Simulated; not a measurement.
# Hf: response to a displaced atom

Hf is deformed so: atom 2 (Hf) moved by (0.000, 0.000, 0.030) Å. What stress and forces result, by LAPW, PAW and all-electron datasets made for the crystal?

Method: DFT PBE, scalar-relativistic.

## Step 1: Starting point

Symmetry: P6_3/mmc, No. 194, hexagonal system. The conventional cell has a = 3.197 Å, b = 3.197 Å, c = 5.058 Å, α = 90.00°, β = 90.00°, γ = 120.00°. Hf (site symmetry -6m2) has 12 Hf at 3.13 to 3.20 Å as nearest neighbours.

Coordinates:

```cif
data_structure
_symmetry_space_group_name_H-M 'P 1'
_symmetry_Int_Tables_number 1
_cell_length_a 3.1967
_cell_length_b 3.1967
_cell_length_c 5.0578
_cell_angle_alpha 90.000
_cell_angle_beta 90.000
_cell_angle_gamma 120.000
_cell_volume 44.76
loop_
_atom_site_label
_atom_site_type_symbol
_atom_site_fract_x
_atom_site_fract_y
_atom_site_fract_z
_atom_site_occupancy
Hf1 Hf 0.33333 0.66667 0.25000 1
Hf2 Hf 0.66667 0.33333 0.75000 1
```

Atoms are numbered in the order of the input: Hf1, Hf2.

## Step 2: After the deformation

Space group P6_3/mmc before, P-3m1 after.

## Step 3: All-electron LAPW

The input, input.yaml:

```yaml
crystal:
  lattice:
    - [3.1966985242, 0.0, 0.0]
    - [-1.5983492621, 2.7684221302, 0.0]
    - [0.0, 0.0, 5.0578]
  atoms:
    - { symbol: Hf, position: [0.3333333333, 0.6666666667, 0.25] }
    - { symbol: Hf, position: [0.6666666667, 0.3333333333, 0.7559314326] }
kpoints:
  mp_grid: { grid: [13, 13, 7] }
scf:
  occupations: { method: fermi_dirac, width: 0.05 }
hamiltonian:
  xc: pbe
  pseudopotentials: { kind: all_electron, lapw: { basis_error: 0.0005 } }
output:
  forces: true
  stress: true
  eigenvalues: true
```

Log (excerpt; [...] marks lines left out):

```text
LAPW: plane waves up to 7.850 Å⁻¹, error target 5.0e-4 eV per atom; small_component_spin mean_spin; Hf in spheres of 1.553 Å, 36 of its electrons in bands, Dirac shells []
[...]
Pseudopotentials: kind: all_electron
Pseudopotential: Hf, LAPW, valence charge 36, Koelling and Harmon's equation, gaussian nucleus
Functional definition: PBE
[...]
Crystal: 2 atoms, lattice volume = 44.761 Å³
Basis set: ecut = 234.7565894874414 eV, 373 PW (Γ), exchange–correlation at level 2
Bands: 44, of which v1, the nominal top of the filled ones, is band 36 counted from 1 (35 counted from 0)
Symmetry: 12 space group operations
Space group: P-3m1 (ITA 164), of the structure as read, at distance tolerance 3.6e-5 Å
k-points: 126 of 1183
[...]
SCF iter   1: F=—  HF=-820500.728288 eV  |F-HF|=—  |Δ(HF+E_count)|=         —  Δρ=2.40e-2  dr2=2.39e-1  ethr=3.31e-4  ⟨swp⟩=2.4  Hψ=34212  notcnv=0
[...]
the basis was enlarged: its passes take 651.1 KiB over the memory plan, 1 of 1 planned eigensolver slots
[...]
SCF iter  10: F=-820500.494893 eV  HF=-820500.494893 eV  |F-HF|=4.42e-9  |Δ(HF+E_count)|=   4.61e-8  Δρ=6.98e-6  dr2=2.48e-8  ethr=3.08e-10  ⟨swp⟩=2.0  Hψ=16573  notcnv=0
[...]
SCF converged after 10 iterations
Free energy (F): -820500.494893 eV
[...]
E sigma→0 (E₀):  -820500.488483 eV
Entropy (-TS):   -0.012820 eV (-6.410 meV/atom)
Fermi energy:    20.216977 eV
[...]
--- Forces (eV/Å), atoms counted from 1 ---
  atom   1  Hf     0.00000000     0.00000000     0.09630088
  atom   2  Hf     0.00000000    -0.00000000    -0.09630088
[...]
--- Stress (GPa, compression-positive) ---
        0.855861       0.000000       0.000000
        0.000000       0.855861       0.000000
        0.000000       0.000000       0.809502
  P = ⅓ Tr σ = 0.8404 GPa (8.404 kbar)
--- Band table (eV; the first three rows and the last of 126) ---
[...]
```

It took 27 s on 1 thread, shared host.

This run gives: pressure 0.84 GPa; no gap; largest force 0.096 eV/Å.

## Step 4: PAW on the default files

input.yaml: that of step 3 with these lines changed.

```diff
@@ -14,3 +14,3 @@
   xc: pbe
-  pseudopotentials: { kind: all_electron, lapw: { basis_error: 0.0005 } }
+  pseudopotentials: { kind: paw }
 output:
@@ -19 +19,2 @@
   eigenvalues: true
+  efg: { contact_densities: true }
```

Log (excerpt; [...] marks lines left out):

```text
Hf: output.efg is read without spin–orbit coupling, which moves field gradients at and beside such atoms by some per cent and up to a factor of two; PAW files take it under magnetization.noncollinear and magnetization.spin_orbit
[...]
Pseudopotentials: kind: paw
Pseudopotential: Hf, paw, valence charge 26, recommended cutoff 420 eV (normal)
[... 1 set-up line as earlier in the session ...]
[...]
Crystal: 2 atoms, lattice volume = 44.761 Å³
Basis set: ecut = 420 eV, 881 PW (Γ), exchange–correlation on 48×48×72 points (8 copies of the dense FFT grid, shifted against one another)
Bands: 32, of which v1, the nominal top of the filled ones, is band 26 counted from 1 (25 counted from 0)
[... 2 set-up lines as earlier in the session ...]
k-points: 126 of 1183
[...]
SCF converged after 6 iterations
Free energy (F): -31442.728100 eV
[...]
E sigma→0 (E₀):  -31442.721686 eV
Entropy (-TS):   -0.012827 eV (-6.414 meV/atom)
Fermi energy:    19.899738 eV
[...]
--- Forces (eV/Å), atoms counted from 1 ---
  atom   1  Hf     0.00000000     0.00000000     0.09608507
  atom   2  Hf     0.00000000    -0.00000000    -0.09608507
[...]
--- Stress (GPa, compression-positive) ---
        0.839935       0.000000       0.000000
        0.000000       0.839935       0.000000
        0.000000       0.000000       0.790446
  P = ⅓ Tr σ = 0.8234 GPa (8.234 kbar)
--- PAW observables at the nuclei: V_zz in 10²¹ V/m², potentials from the cell's mean, atoms counted from 1 ---
  atom   1  Hf V_zz =    +9.175826   η = 0.0000   by run symmetry: allowed
            electrostatic potential = -14183.511679 V   contact ρ = 7528685.992861 e/Å³
  atom   2  Hf V_zz =    +9.175826   η = 0.0000   by run symmetry: allowed
            electrostatic potential = -14183.511679 V   contact ρ = 7528685.992861 e/Å³
--- Band table (eV; the first three rows and the last of 126) ---
[...]
```

It took 4.9 s on 1 thread, shared host.

In short: pressure 0.82 GPa; no gap; largest force 0.096 eV/Å; Vzz Hf1 9.18 (η = 0.00) (10²¹ V/m²).

## Step 5: Datasets made for this crystal

input.yaml: that of step 4 with these lines changed.

```diff
@@ -14,3 +14,3 @@
   xc: pbe
-  pseudopotentials: { kind: paw }
+  pseudopotentials: { kind: all_electron, datasets: crystal }
 output:
```

Log (excerpt; [...] marks lines left out):

```text
[...]
band count auto-derived: 35 (N_el = 52.0; filled up to band 26; 32 by the electrons, moments and atoms)
Hf: output.efg is read without spin–orbit coupling, which moves field gradients at and beside such atoms by some per cent and up to a factor of two; PAW files take it under magnetization.noncollinear and magnetization.spin_orbit
[...]
[... 1 set-up line as earlier in the session ...]
Pseudopotential: Hf, paw, valence charge 26, recommended cutoff 400 eV (normal), Koelling and Harmon's equation, gaussian nucleus
[... 1 set-up line as earlier in the session ...]
[...]
Crystal: 2 atoms, lattice volume = 44.761 Å³
Basis set: ecut = 400 eV, 809 PW (Γ), exchange–correlation on 48×48×72 points (8 copies of the dense FFT grid, shifted against one another)
Bands: 35, of which v1, the nominal top of the filled ones, is band 26 counted from 1 (25 counted from 0)
[... 1 set-up line as earlier in the session ...]
[...]
Fermi energy:    20.216926 eV
[...]
  The terms above E_closure are by the made datasets' own strengths, without shells solved beside the bands.
--- Forces (eV/Å), atoms counted from 1 ---
  atom   1  Hf     0.00000000     0.00000000     0.09629091
  atom   2  Hf     0.00000000    -0.00000000    -0.09629091
[...]
--- Stress (GPa, compression-positive) ---
        0.854381       0.000000       0.000000
        0.000000       0.854381       0.000000
        0.000000       0.000000       0.807728
  P = ⅓ Tr σ = 0.8388 GPa (8.388 kbar)
--- PAW observables at the nuclei: V_zz in 10²¹ V/m², potentials from the cell's mean, atoms counted from 1 ---
  atom   1  Hf V_zz =    +9.101161   η = 0.0000   by run symmetry: allowed
            electrostatic potential = -14183.494825 V   contact ρ = 7525281.791346 e/Å³
  atom   2  Hf V_zz =    +9.101161   η = 0.0000   by run symmetry: allowed
            electrostatic potential = -14183.494825 V   contact ρ = 7525281.791346 e/Å³
--- Band table (eV; the first three rows and the last of 126) ---
[...]
```

Run time: 19 s. Hardware: 1 thread, shared host.

Result: pressure 0.84 GPa; no gap; largest force 0.096 eV/Å; Vzz Hf1 9.10 (η = 0.00) (10²¹ V/m²).

## Step 6: Stress and forces compared

Stress (GPa, compression positive):

| method | xx | yy | zz | yz | xz | xy |
| --- | --- | --- | --- | --- | --- | --- |
| LAPW | 0.86 | 0.86 | 0.81 | 0.00 | 0.00 | 0.00 |
| PAW | 0.84 | 0.84 | 0.79 | 0.00 | 0.00 | 0.00 |
| crystal datasets | 0.85 | 0.85 | 0.81 | 0.00 | 0.00 | 0.00 |

Forces (eV/Å):

| atom | LAPW x | LAPW y | LAPW z | PAW x | PAW y | PAW z | crystal datasets x | crystal datasets y | crystal datasets z |
| --- | --- | --- | --- | --- | --- | --- | --- | --- | --- |
| Hf1 | 0.000 | 0.000 | 0.096 | 0.000 | 0.000 | 0.096 | 0.000 | 0.000 | 0.096 |
| Hf2 | 0.000 | 0.000 | -0.096 | 0.000 | 0.000 | -0.096 | 0.000 | 0.000 | -0.096 |

```
          method  pressure (GPa)  largest force (eV/Å)  Vzz Hf1 (10²¹ V/m²)  SCF cycles, all passes   time
            LAPW            0.84                 0.096                    –                      10   27 s
             PAW            0.82                 0.096                 9.18                       6  4.9 s
crystal datasets            0.84                 0.096                 9.10                       9   19 s
```

## Step 7: Summary of results

| quantity | value |
| --- | --- |
| pressure | LAPW 0.84, PAW 0.82, crystal datasets 0.84 GPa |
| largest shear or deviatoric stress (LAPW) | 0.03 GPa |
| force on Hf2 along the move | -0.096 eV/Å |

No run of the undeformed cell stands beside it, so the pressure holds what the given cell had before the change. PAW: stress within 0.02 GPa of LAPW, forces within 1 meV/Å. Crystal datasets: stress within 0.01 GPa of LAPW, forces within 1 meV/Å. Spin-orbit coupling is left out, though the cell holds Hf; in elements this heavy it can shift bands and gaps by tenths of an eV.
